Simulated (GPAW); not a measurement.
# MoPd (P-6m2) in GPAW: notebook

Aim: see how the results for MoPd move with the level of theory and the settings. Levels: LDA, AM05. Tasks: optical spectrum.

Everything below comes from runs of GPAW 26.7.0. Logs are shortened: lines on timing, memory, paths and dates and some standing lists are left out, and cuts for length are marked. The log counts tension as positive stress, the text compression.

### Step 1. The structure

It takes space group P-6m2 (No. 187, hexagonal). The conventional cell has a = 2.794 Å, b = 2.794 Å, c = 4.566 Å, α = 90.00°, β = 90.00°, γ = 120.00°. Pd (site symmetry -6m2) is surrounded by 6 Pd at 2.79 Å and 6 Mo at 2.80 Å. Mo (site symmetry -6m2) is surrounded by 6 Mo at 2.79 Å and 6 Pd at 2.80 Å.

The cell comes from a database or a generator and needn't be the stable form of this composition.

### Step 2. Optical spectrum, LDA

File run.py:

```python
from ase import Atoms
from ase.dft.bandgap import bandgap
from ase.io import write
from gpaw import GPAW, PW
from gpaw.response.df import DielectricFunction

atoms = Atoms(['Pd', 'Mo'],
              cell=[[2.7938960766, 0.0, 0.0],
                    [-1.3969480383, 2.4195849779, 0.0],
                    [0.0, 0.0, 4.566371]],
              scaled_positions=[[0.3333333333, 0.6666666667, 0.0],
                                [0.6666666667, 0.3333333333, 0.5]],
              pbc=True)

calc = GPAW(mode=PW(400),
            xc='LDA',
            kpts={'size': (9, 9, 5), 'gamma': True},
            occupations={'name': 'fermi-dirac', 'width': 0.05},
            nbands=28,
            convergence={'density': 1e-06},
            maxiter=150,
            txt='gpaw.txt')
atoms.calc = calc
energy = atoms.get_potential_energy()
calc.write('gs.gpw')
write('result.traj', atoms)
print(f'Energy: {energy:.6f} eV')
print('Fermi level:', round(calc.get_fermi_level(), 4), 'eV')
print(f'Gap: {bandgap(calc)[0]:.4f} eV, direct: {bandgap(calc, direct=True)[0]:.4f} eV')

dense = calc.fixed_density(kpts={'size': (24, 24, 13), 'gamma': True},
                           nbands=41, convergence={'bands': 35, 'eigenstates': 1e-7},
                           update_fermi_level=True, txt='dense.txt')
dense.write('dense.gpw', mode='all')

df = DielectricFunction('dense.gpw', frequencies={'type': 'nonlinear', 'domega0': 0.05, 'omega2': 10},
                        eta=0.1, ecut=50, nbands=35, rate='eta', txt='df.txt')
for direction in ['x', 'z']:
    df.get_dielectric_function(xc='RPA', direction=direction, filename=f'df_{direction}.csv')
```

Potentials or basis: the program's PAW data sets (release 1.2.1) made for this functional, pw.

Started as:

```bash
$ OMP_NUM_THREADS=1 python run.py
```

gpaw.txt:

```text
__  _  _
 | _ |_)|_||  |
 |__||  | ||/\| - 26.7.0

Input parameters:
  mode=PW(ecut=400.0),
  convergence={'density': 1e-06},
  kpts=MonkhorstPack(size=(9, 9, 5), gamma=True),
  maxiter=150,
  nbands=28,
  occupations=Occupations(name='fermi-dirac', width=0.05),
  xc=XC(name='LDA')

Diagonalizing LCAO Hamiltonian
Converting LCAO to pw mode

          Mo

        Pd

Atoms  # Å, Bohr magnetons
|   | symbol |         x |        y |        z |    initial magnetic moments |
|---|--------|-----------|----------|----------|-----------------------------|
| 0 |     Pd | -0.000000 | 1.613057 | 0.000000 | ( 0.0000,  0.0000,  0.0000) |
| 1 |     Mo |  1.396948 | 0.806528 | 2.283186 | ( 0.0000,  0.0000,  0.0000) |

Unit cell  # Å
| periodic |         x |        y |        z |  lengths |     angles |
|----------|-----------|----------|----------|----------|------------|
|      yes |  2.793896 | 0.000000 | 0.000000 | 2.793896 |  90.000000 |
|      yes | -1.396948 | 2.419585 | 0.000000 | 2.793896 |  90.000000 |
|      yes |  0.000000 | 0.000000 | 4.566371 | 4.566371 | 120.000000 |

Number of symmetries: 12
Symmetry operations  # r_c * U_cc + t_c -> r_c
|    | kind |            matrix            |
|----|------|------------------------------|
|  0 |  σ   |  1, 1, 0,  0,-1, 0,  0, 0, 1 |
|  1 |  C2  |  1, 1, 0,  0,-1, 0,  0, 0,-1 |
|  2 |  E   |  1, 0, 0,  0, 1, 0,  0, 0, 1 |
|  3 |  σ   |  1, 0, 0,  0, 1, 0,  0, 0,-1 |
|  4 |  C3  |  0, 1, 0, -1,-1, 0,  0, 0, 1 |
|  5 |  S3  |  0, 1, 0, -1,-1, 0,  0, 0,-1 |
|  6 |  σ   |  0,-1, 0, -1, 0, 0,  0, 0, 1 |
|  7 |  C2  |  0,-1, 0, -1, 0, 0,  0, 0,-1 |
|  8 |  σ   | -1, 0, 0,  1, 1, 0,  0, 0, 1 |
|  9 |  C2  | -1, 0, 0,  1, 1, 0,  0, 0,-1 |
| 10 |  C3  | -1,-1, 0,  1, 0, 0,  0, 0, 1 |
| 11 |  S3  | -1,-1, 0,  1, 0, 0,  0, 0,-1 |

BZ-sampling:
  Number of BZ points: 405
  Number of IBZ points: 36

  Monkhorst-Pack size: [9, 9, 5]
  Monkhorst-Pack shift: [0, 0, 0]

K-points  # in reciprocal-cell coordinates
|     |                                coordinates |     weight |
|-----|--------------------------------------------|------------|
|   0 | (  0.00000000,   0.00000000,   0.00000000) | 0.00246914 |
|   1 | (  0.00000000,   0.00000000,   0.20000000) | 0.00493827 |
|   2 | (  0.00000000,   0.00000000,   0.40000000) | 0.00493827 |
|   3 | (  0.11111111,   0.00000000,   0.00000000) | 0.01481481 |
|   4 | (  0.11111111,   0.00000000,   0.20000000) | 0.02962963 |
|   5 | (  0.11111111,   0.00000000,   0.40000000) | 0.02962963 |
|   6 | (  0.22222222,  -0.11111111,   0.00000000) | 0.01481481 |
|   7 | (  0.22222222,  -0.11111111,   0.20000000) | 0.02962963 |
|   8 | (  0.22222222,  -0.11111111,   0.40000000) | 0.02962963 |
|   9 | (  0.22222222,   0.00000000,   0.00000000) | 0.01481481 |
| ... |                                            |            |
|  35 | (  0.44444444,   0.44444444,   0.40000000) | 0.02962963 |

Plane wave coefficients: 574
Cutoff: 400.0 eV

Spin-components: 1 (collinear spins)
Bands:           28
Projectors:      12
Spin-degeneracy: 2
Datatype:        complex128

Parallelization:
  kpt:    1
  domain: 1
  band:   1

Density:
  Valence electrons: 30.0
  Components: 1
  Grid points: [14 14 24]
  Charge: 0.0  # |e|

Potential:
  Grid points: [14 14 24]

species:
  Pd:
    name:    Palladium
    Z:       46.0
    valence: 16
    core:    30
    charge:  0.0  # [|e|]
    compensation charges:
      type: gauss
      rc: 0.38  # [Å]
      lmax: 2
    cutoffs:
      filter: 2.38  # [Å]
      core: 2.28  # [Å]
    projectors
    | kind |    occ | energy [eV] | rcut [Å] |
    |------|--------|-------------|----------|
    |   5s |  0.000 |      -3.604 |    1.228 |
    |   4p |  6.000 |     -51.371 |    1.360 |
    |   5p |  0.000 |      -0.356 |    1.360 |
    |   4d | 10.000 |      -4.308 |    1.228 |
    |    s |        |      23.607 |    1.228 |
    |    d |        |      22.904 |    1.228 |

    Using partial waves for Pd as LCAO basis

  Mo:
    name:    Molybdenum
    Z:       42.0
    valence: 14
    core:    28
    charge:  0.0  # [|e|]
    compensation charges:
      type: gauss
      rc: 0.38  # [Å]
      lmax: 2
    cutoffs:
      filter: 2.16  # [Å]
      core: 1.42  # [Å]
    projectors
    | kind |    occ | energy [eV] | rcut [Å] |
    |------|--------|-------------|----------|
    |   4s |  2.000 |     -64.384 |    1.238 |
    |   5s |  1.000 |      -4.319 |    1.238 |
    |   4p |  6.000 |     -38.595 |    1.296 |
    |   5p |  0.000 |      -1.161 |    1.296 |
    |   4d |  5.000 |      -3.933 |    1.296 |
    |    d |        |      23.278 |    1.296 |

    Using partial waves for Mo as LCAO basis

Reference energy: -247117.891135  # eV

eigensolver:
  PPCG
  Converge bands: occupied
  niter=2

density mixing:
  MSR1-Mixer
  Pratt-step length: 0.05
  Maximum mixing coefficient: 0.75
  Old densities: 10
  SVD Regularization: 0.005
  Good broyden scale: 1.0
  Trust region scale: 1.0
  Backstep threshold: 4.0
  History deletion threshold: 6.0
  Fourier metric: weight=20.0, sigma=0.015

occupation numbers:
  Fermi-Dirac:
    width: 0.0500  # eV

poisson solver:
  ecut: 3200.0  # eV

xc functional:
  name: None

convergence criteria:
- Maximum integral of absolute [dens]ity change: 1e-06 electrons / valence electron
- Maximum [total energy] change in last 3 cyles: 0.0005 eV / valence electron
- Maximum integral of absolute [eigenst]ate change: 4e-08 eV^2 / valence electron
maximum number of iterations: 150

SCF iterations
|iter     | |      energy | eigst |  dens |
|---------|-|-------------|-------|-------|
|iter:   1| |  -22.409233 | +0.26 |       |
|iter:   2| |  -19.642917 | -1.76 | -0.80 |
|iter:   3| |  -18.393453 | -1.87 | -0.98 |
|iter:   4| |  -17.665972 | -1.73 | -1.18 |
|iter:   5| |  -17.607738 | -2.76 | -1.68 |
|iter:   6| |  -17.586779 | -3.74 | -2.03 |
|iter:   7| |  -17.582935 | -4.43 | -2.34 |
|iter:   8| |  -17.582323c| -4.90 | -2.66 |
|iter:   9| |  -17.582343c| -6.44 | -3.46 |
|iter:  10| |  -17.582357c| -7.07 | -3.97 |
|iter:  11| |  -17.582356c| -7.89c| -4.96 |
|iter:  12| |  -17.582356c| -8.70c| -5.39 |
|iter:  13| |  -17.582356c| -9.35c| -6.19c|

Converged in 13 steps
Energy contributions relative to reference atoms: (reference = -247117.891135)

Energy contributions:
  Kinetic:         -24.802984
  Coulomb:          13.569633
  Zero:             -0.325969
  External:          0.000000
  Xc:               -6.014624
  Entropy:          -0.016824
  Spinorbit:         0.000000
  ----------------------------
  Free energy:     -17.590768
  Extrapolated:    -17.582356

dipole moment: (0.670416, -0.387065, -13.760635)  # |e|*Ang

Fermi level: 11.193
Eigenvalues  # (at kpt = [0.000, 0.000, 0.000])
| band index |      eig [eV] | occ [0-2] |
|------------|---------------|-----------|
|          0 |       -49.704 |     2.000 |
|        ... |               |           |
|          8 |         5.709 |     2.000 |
|          9 |         8.111 |     2.000 |
|         10 |         8.111 |     2.000 |
|         11 |         8.838 |     2.000 |
|         12 |         9.086 |     2.000 |
|         13 |         9.086 |     2.000 |
|         14 |        10.696 |     2.000 |
|         15 |        10.696 |     2.000 |
|         16 |        11.990 |     0.000 |
|         17 |        13.463 |     0.000 |
|         18 |        13.463 |     0.000 |
|         19 |        19.892 |     0.000 |
|         20 |        25.520 |     0.000 |
|         21 |        27.931 |     0.000 |
|         22 |        29.458 |     0.000 |
|         23 |        32.731 |     0.000 |
|        ... |               |           |
|         27 |        34.808 |     0.000 |

No gap
No difference between direct/indirect transitions
# Writing to gs.gpw (mode='')
```

It took 4.8 min on 1 thread of Arm Neoverse V1, shared host; peak memory 0.53 GiB.

What came out:

- Free energy: -17.5908 eV
- Band gap on the k mesh: none (metal or under the smearing width)

Dielectric function (mean over the directions given):
```csv
energy (eV),real part,imaginary part
0.51,-85.65,78.36
0.88,-8.42,46.17
1.43,-13.21,43.21
1.89,-7.41,26.24
2.42,-6.96,23.58
2.79,-4.93,19.91
3.30,-6.50,16.95
3.76,-7.02,13.42
4.30,-6.19,11.42
4.79,-6.60,8.49
5.16,-4.96,7.39
5.68,-5.91,6.94
6.15,-5.42,4.44
6.63,-4.22,3.19
7.12,-3.29,2.63
7.55,-2.84,2.32
8.07,-1.92,1.76
8.52,-1.38,1.49
9.08,-0.66,1.63
9.56,-0.59,1.90
9.96,-0.44,1.67
10.46,-0.15,1.72
10.88,0.02,1.83
11.41,-0.22,1.63
11.96,-0.01,1.81
12.30,-0.07,1.74
12.77,-0.04,1.56
13.36,0.12,1.53
13.85,0.35,1.53
14.35,0.27,1.55
14.73,0.31,1.55
15.26,0.38,1.38
15.80,0.49,1.58
16.36,0.33,1.77
16.93,0.37,1.61
17.36,0.24,1.77
17.96,-0.03,1.77
18.58,-0.22,1.56
19.22,-0.16,1.42
19.87,-0.30,1.26
```

Caveat: the intraband term hangs on this k mesh; the long-wavelength limit can be off by several per cent where d states take part; independent-particle spectra lack excitons.

### Step 3. Optical spectrum, AM05

Edit run.py of step 2 so:

```diff
@@ -3,4 +3,6 @@
 from ase.io import write
-from gpaw import GPAW, PW
+from gpaw import GPAW, PW, setup_paths
 from gpaw.response.df import DielectricFunction
+
+setup_paths.insert(0, '.')
 
@@ -15,3 +17,3 @@
 calc = GPAW(mode=PW(400),
-            xc='LDA',
+            xc='AM05',
             kpts={'size': (9, 9, 5), 'gamma': True},
```

Potentials or basis: PAW data sets generated in the run's folder for this functional, pw.

Started as:

```bash
$ gpaw-setup -f AM05 Mo Pd
$ OMP_NUM_THREADS=1 python run.py
```

gpaw.txt:

```text
__  _  _
 | _ |_)|_||  |
 |__||  | ||/\| - 26.7.0

Input parameters:
  mode=PW(ecut=400.0),
  convergence={'density': 1e-06},
  kpts=MonkhorstPack(size=(9, 9, 5), gamma=True),
  maxiter=150,
  nbands=28,
  occupations=Occupations(name='fermi-dirac', width=0.05),
  xc=XC(name='AM05')

Diagonalizing LCAO Hamiltonian
Converting LCAO to pw mode

          Mo

        Pd

Atoms  # Å, Bohr magnetons
|   | symbol |         x |        y |        z |    initial magnetic moments |
|---|--------|-----------|----------|----------|-----------------------------|
| 0 |     Pd | -0.000000 | 1.613057 | 0.000000 | ( 0.0000,  0.0000,  0.0000) |
| 1 |     Mo |  1.396948 | 0.806528 | 2.283186 | ( 0.0000,  0.0000,  0.0000) |

Unit cell  # Å
| periodic |         x |        y |        z |  lengths |     angles |
|----------|-----------|----------|----------|----------|------------|
|      yes |  2.793896 | 0.000000 | 0.000000 | 2.793896 |  90.000000 |
|      yes | -1.396948 | 2.419585 | 0.000000 | 2.793896 |  90.000000 |
|      yes |  0.000000 | 0.000000 | 4.566371 | 4.566371 | 120.000000 |

Number of symmetries: 12
Symmetry operations  # r_c * U_cc + t_c -> r_c
|    | kind |            matrix            |
|----|------|------------------------------|
|  0 |  σ   |  1, 1, 0,  0,-1, 0,  0, 0, 1 |
|  1 |  C2  |  1, 1, 0,  0,-1, 0,  0, 0,-1 |
|  2 |  E   |  1, 0, 0,  0, 1, 0,  0, 0, 1 |
|  3 |  σ   |  1, 0, 0,  0, 1, 0,  0, 0,-1 |
|  4 |  C3  |  0, 1, 0, -1,-1, 0,  0, 0, 1 |
|  5 |  S3  |  0, 1, 0, -1,-1, 0,  0, 0,-1 |
|  6 |  σ   |  0,-1, 0, -1, 0, 0,  0, 0, 1 |
|  7 |  C2  |  0,-1, 0, -1, 0, 0,  0, 0,-1 |
|  8 |  σ   | -1, 0, 0,  1, 1, 0,  0, 0, 1 |
|  9 |  C2  | -1, 0, 0,  1, 1, 0,  0, 0,-1 |
| 10 |  C3  | -1,-1, 0,  1, 0, 0,  0, 0, 1 |
| 11 |  S3  | -1,-1, 0,  1, 0, 0,  0, 0,-1 |

BZ-sampling:
  Number of BZ points: 405
  Number of IBZ points: 36

  Monkhorst-Pack size: [9, 9, 5]
  Monkhorst-Pack shift: [0, 0, 0]

K-points  # in reciprocal-cell coordinates
|     |                                coordinates |     weight |
|-----|--------------------------------------------|------------|
|   0 | (  0.00000000,   0.00000000,   0.00000000) | 0.00246914 |
|   1 | (  0.00000000,   0.00000000,   0.20000000) | 0.00493827 |
|   2 | (  0.00000000,   0.00000000,   0.40000000) | 0.00493827 |
|   3 | (  0.11111111,   0.00000000,   0.00000000) | 0.01481481 |
|   4 | (  0.11111111,   0.00000000,   0.20000000) | 0.02962963 |
|   5 | (  0.11111111,   0.00000000,   0.40000000) | 0.02962963 |
|   6 | (  0.22222222,  -0.11111111,   0.00000000) | 0.01481481 |
|   7 | (  0.22222222,  -0.11111111,   0.20000000) | 0.02962963 |
|   8 | (  0.22222222,  -0.11111111,   0.40000000) | 0.02962963 |
|   9 | (  0.22222222,   0.00000000,   0.00000000) | 0.01481481 |
| ... |                                            |            |
|  35 | (  0.44444444,   0.44444444,   0.40000000) | 0.02962963 |

Plane wave coefficients: 574
Cutoff: 400.0 eV

Spin-components: 1 (collinear spins)
Bands:           28
Projectors:      12
Spin-degeneracy: 2
Datatype:        complex128

Parallelization:
  kpt:    1
  domain: 1
  band:   1

Density:
  Valence electrons: 30.0
  Components: 1
  Grid points: [14 14 24]
  Charge: 0.0  # |e|

Potential:
  Grid points: [14 14 24]

species:
  Pd:
    name:    Palladium
    Z:       46.0
    valence: 16
    core:    30
    charge:  0.0  # [|e|]
    compensation charges:
      type: gauss
      rc: 0.38  # [Å]
      lmax: 2
    cutoffs:
      filter: 2.38  # [Å]
      core: 2.28  # [Å]
    projectors
    | kind |    occ | energy [eV] | rcut [Å] |
    |------|--------|-------------|----------|
    |   5s |  0.000 |      -3.247 |    1.228 |
    |   4p |  6.000 |     -51.084 |    1.360 |
    |   5p |  0.000 |      -0.250 |    1.360 |
    |   4d | 10.000 |      -4.019 |    1.228 |
    |    s |        |      23.964 |    1.228 |
    |    d |        |      23.192 |    1.228 |

    Using partial waves for Pd as LCAO basis

  Mo:
    name:    Molybdenum
    Z:       42.0
    valence: 14
    core:    28
    charge:  0.0  # [|e|]
    compensation charges:
      type: gauss
      rc: 0.38  # [Å]
      lmax: 2
    cutoffs:
      filter: 2.16  # [Å]
      core: 1.42  # [Å]
    projectors
    | kind |    occ | energy [eV] | rcut [Å] |
    |------|--------|-------------|----------|
    |   4s |  2.000 |     -64.180 |    1.238 |
    |   5s |  1.000 |      -4.046 |    1.238 |
    |   4p |  6.000 |     -38.415 |    1.296 |
    |   5p |  0.000 |      -0.980 |    1.296 |
    |   4d |  5.000 |      -3.730 |    1.296 |
    |    d |        |      23.481 |    1.296 |

    Using partial waves for Mo as LCAO basis

Reference energy: -247129.133820  # eV

eigensolver:
  PPCG
  Converge bands: occupied
  niter=2

density mixing:
  MSR1-Mixer
  Pratt-step length: 0.05
  Maximum mixing coefficient: 0.75
  Old densities: 10
  SVD Regularization: 0.005
  Good broyden scale: 1.0
  Trust region scale: 1.0
  Backstep threshold: 4.0
  History deletion threshold: 6.0
  Fourier metric: weight=20.0, sigma=0.015

occupation numbers:
  Fermi-Dirac:
    width: 0.0500  # eV

poisson solver:
  ecut: 3200.0  # eV

xc functional:
  name: AM05 with 2 nearest neighbor stencil

convergence criteria:
- Maximum integral of absolute [dens]ity change: 1e-06 electrons / valence electron
- Maximum [total energy] change in last 3 cyles: 0.0005 eV / valence electron
- Maximum integral of absolute [eigenst]ate change: 4e-08 eV^2 / valence electron
maximum number of iterations: 150

SCF iterations
|iter     | |      energy | eigst |  dens |
|---------|-|-------------|-------|-------|
|iter:   1| |  -20.797508 | +0.28 |       |
|iter:   2| |  -17.963353 | -1.74 | -0.79 |
|iter:   3| |  -16.763847 | -1.91 | -0.97 |
|iter:   4| |  -16.052497 | -1.74 | -1.16 |
|iter:   5| |  -15.988224 | -2.65 | -1.63 |
|iter:   6| |  -15.972638 | -3.71 | -1.99 |
|iter:   7| |  -15.968056 | -3.97 | -2.23 |
|iter:   8| |  -15.967601c| -4.76 | -2.64 |
|iter:   9| |  -15.967627c| -6.24 | -3.50 |
|iter:  10| |  -15.967639c| -6.84 | -4.05 |
|iter:  11| |  -15.967637c| -7.57c| -4.79 |
|iter:  12| |  -15.967636c| -8.15c| -5.18 |
|iter:  13| |  -15.967636c| -8.73c| -5.89 |
|iter:  14| |  -15.967636c| -9.20c| -6.32c|

Converged in 14 steps
Energy contributions relative to reference atoms: (reference = -247129.133820)

Energy contributions:
  Kinetic:         -25.577219
  Coulomb:          13.937171
  Zero:             -0.299378
  External:          0.000000
  Xc:               -4.019967
  Entropy:          -0.016487
  Spinorbit:         0.000000
  ----------------------------
  Free energy:     -15.975880
  Extrapolated:    -15.967636

dipole moment: (0.675535, -0.390020, -13.710150)  # |e|*Ang

Fermi level: 11.343
Eigenvalues  # (at kpt = [0.000, 0.000, 0.000])
| band index |      eig [eV] | occ [0-2] |
|------------|---------------|-----------|
|          0 |       -49.594 |     2.000 |
|        ... |               |           |
|          8 |         5.871 |     2.000 |
|          9 |         8.280 |     2.000 |
|         10 |         8.280 |     2.000 |
|         11 |         9.004 |     2.000 |
|         12 |         9.251 |     2.000 |
|         13 |         9.251 |     2.000 |
[... 8 lines left out ...]
|         22 |        29.547 |     0.000 |
|         23 |        32.965 |     0.000 |
|        ... |               |           |
|         27 |        34.820 |     0.000 |

No gap
No difference between direct/indirect transitions
# Writing to gs.gpw (mode='')
```

df.txt:

```text
NonLinearFrequencyDescriptor(from 0.000 to 97.483 eV, 388 points)
NonLinearFrequencyDescriptor(from 0.000 to 97.483 eV, 388 points)

Calculating chi0 body with:
    Ground state adapter containing:
    Number of spins: 1
    Number of kpoints: 7488
    Number of irreducible kpoints: 427
    Number of completely occupied states: 13
    Number of partially occupied states: 17

    Linear response parametrization:
    q_c: [0.0, 0.0, 0.0]
[... 42 lines left out ...]
    Ground state adapter containing:
    Number of spins: 1
    Number of kpoints: 7488
    Number of irreducible kpoints: 427
    Number of completely occupied states: 13
    Number of partially occupied states: 17

Symmetries of q_c:
    Direct symmetries (Uq -> q): 12
    Indirect symmetries (TUq -> q): 12
In total 24 allowed symmetries.

Integral kind: intraband
Plasma frequency:
[[6.72+0.j 0.  -0.j 0.  +0.j]
 [0.  -0.j 6.72+0.j 0.  +0.j]
 [0.  +0.j 0.  +0.j 5.45+0.j]]

Finished calculating chi0
```

It took 5.3 min on 1 thread of Arm Neoverse V1, shared host; peak memory 0.53 GiB.

What came out:

* Free energy: -15.9759 eV
* Band gap on the k mesh: none (metal or under the smearing width)

Dielectric function (mean over the directions given):
| energy (eV) | real part | imaginary part |
| --- | --- | --- |
| 0.51 | -85.65 | 77.90 |
| 1.15 | 1.41 | 53.16 |
| 1.77 | -9.55 | 28.49 |
| 2.42 | -6.68 | 23.54 |
| 3.04 | -5.75 | 18.82 |
| 3.69 | -7.08 | 13.87 |
| 4.30 | -6.15 | 11.37 |
| 4.94 | -5.86 | 7.56 |
| 5.53 | -5.44 | 7.48 |
| 6.15 | -5.41 | 4.45 |
| 6.87 | -3.69 | 2.85 |
| 7.55 | -2.81 | 2.30 |
| 8.16 | -1.85 | 1.74 |
| 8.80 | -0.97 | 1.46 |
| 9.47 | -0.46 | 1.83 |
| 10.06 | -0.33 | 1.66 |
| 10.67 | -0.11 | 1.73 |
| 11.31 | -0.25 | 1.84 |
| 11.96 | 0.04 | 1.81 |
| 12.53 | -0.01 | 1.68 |
| 13.36 | 0.18 | 1.56 |
| 13.97 | 0.35 | 1.61 |
| 14.61 | 0.32 | 1.58 |
| 15.26 | 0.39 | 1.43 |
| 15.94 | 0.50 | 1.68 |
| 16.64 | 0.19 | 1.66 |
| 17.36 | 0.18 | 1.80 |
| 18.12 | -0.12 | 1.70 |
| 18.90 | -0.19 | 1.36 |
| 19.87 | -0.32 | 1.22 |

Caveat: the intraband term hangs on this k mesh; the long-wavelength limit can be off by several per cent where d states take part; independent-particle spectra lack excitons.
